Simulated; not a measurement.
# MoO (singlet): inputs that go wrong

2 inputs are run for MoO (singlet) as typed; the log has to tell whether the result can be used and what must change.

Method: the settings change from run to run; program: unnamed code, Gaussian basis.

13 further runs of the same task are left out: 3 for a known fault of the program, 2 that didn't finish, 8 set aside as unsound or not needed.

## (1) The system

The geometry is a PBE0/def2-TZVP stationary point (not a proven minimum). No spin-orbit coupling is included. Elements past krypton take def2 core potentials.

2 atoms, charge 0, spin multiplicity 1.

Atoms are counted from 1 here; the program's logs count them from 0.

Bond lengths: Mo1–O2 1.623 Å.

## (2) Input 1

File in.yaml:

```yaml
crystal:
  periodic: [false, false, false]
  atoms:
    - {symbol: Mo, position_ang: [0.000000, 0.000000, 0.000000]}
    - {symbol: O, position_ang: [0.000000, 0.000000, 1.623000]}
basis:
  gaussian: {orbitals: def2-SVP, fitting: {mean_field: def2-universal-jkfit}}
magnetization: {spin_polarized: false}
correlation: {method: fic_mrcisd_q, electrons: outside_noble_gas}
scf: {lower_state_search: off}
output: {forces: true}
```

Launch:

```sh
dft run in.yaml --threads 1 --pin off --events-out ev --progress --plain --max-ram 2393MiB
```

The program printed:

```text
Error: this correlation method needs an active space: name one as the reference
```

It took 0.03 s on 1 thread of Arm Neoverse V1, shared host.

**Diagnosis.** The run was refused. This method needs an active space and has none. Cure: add an active_space block.

## (3) Input 2

File in.yaml:

```yaml
crystal:
  periodic: [false, false, false]
  atoms:
    - {symbol: Mo, position_ang: [0.000000, 0.000000, 0.000000]}
    - {symbol: O, position_ang: [0.000000, 0.000000, 1.623000]}
basis:
  gaussian: {orbitals: def2-SVP}
correlation: {active_space: {window: {electrons: 2, orbitals: 2}, states: [{multiplicity: 1, weights: [1, 1, 1, 1, 1, 1, 1, 1, 1, 1, 1, 1, 1, 1, 1, 1, 1, 1, 1, 1, 1, 1, 1, 1, 1, 1, 1, 1, 1, 1]}]}}
accuracy: high
```

Same command.

The program printed:

```text
Functional definition: HF
  name "HF"
  cite "Fock, Z. Phys. 61, 126 (1930) doi:10.1007/BF01340294"
  parent pbe
  exchange = exact_x
  correlation = 0
862 factors; integrals over basis functions are off by at most 3.4e-9 eV
mean field evaluation 1: about -3864.4564 eV, gradient 4.7e1 eV
mean field evaluation 2: about -3864.4661 eV, gradient 4.7e1 eV
mean field evaluation 4: about -3869.1650 eV, gradient 2.8e0 eV
mean field evaluation 8: about -3869.2146 eV, gradient 1.3e-1 eV
mean field evaluation 16: about -3869.2148 eV, gradient 1.5e-8 eV
mean field evaluation 32: about -3862.3402 eV, gradient 1.4e-1 eV
mean field evaluation 64: about -3867.1362 eV, gradient 9.2e-8 eV
mean field evaluation 96: about -3855.1771 eV, gradient 1.3e1 eV
mean field evaluation 128: about -3863.2870 eV, gradient 1.9e1 eV
mean field -3869.21478879 eV, -142.1910208402 hartree, gradient 1.5e-8 eV, S^2 0.000000; 10 other end points of the search recorded, 0 dependent functions left out
reference -3869.21478879 eV, -142.1910208402 hartree; 11, 11 occupied and 34, 34 virtual orbitals, 862 factors
Error: 30 states are sought, and the space of determinants holds 3 states of this symmetry and spin
```

Run time: 1.6 s. Hardware: 1 thread of Arm Neoverse V1, shared host.

What is wrong: The run stopped with an error. The list of states asked for (weights, spin or count) can't be met. Cure: mend what the message names.

## (4) How the runs ended

| input | level | ended | cause | time |
| --- | --- | --- | --- | --- |
| 1 | 'fic_mrcisd_q'/def2-SVP | refused | this method needs an active space and has none | 0.03 s |
| 2 | CASSCF(2,2)/def2-SVP | stopped by an error | the list of states asked for (weights, spin or count) can't be met | 1.6 s |

1 refused, 1 stopped by an error.
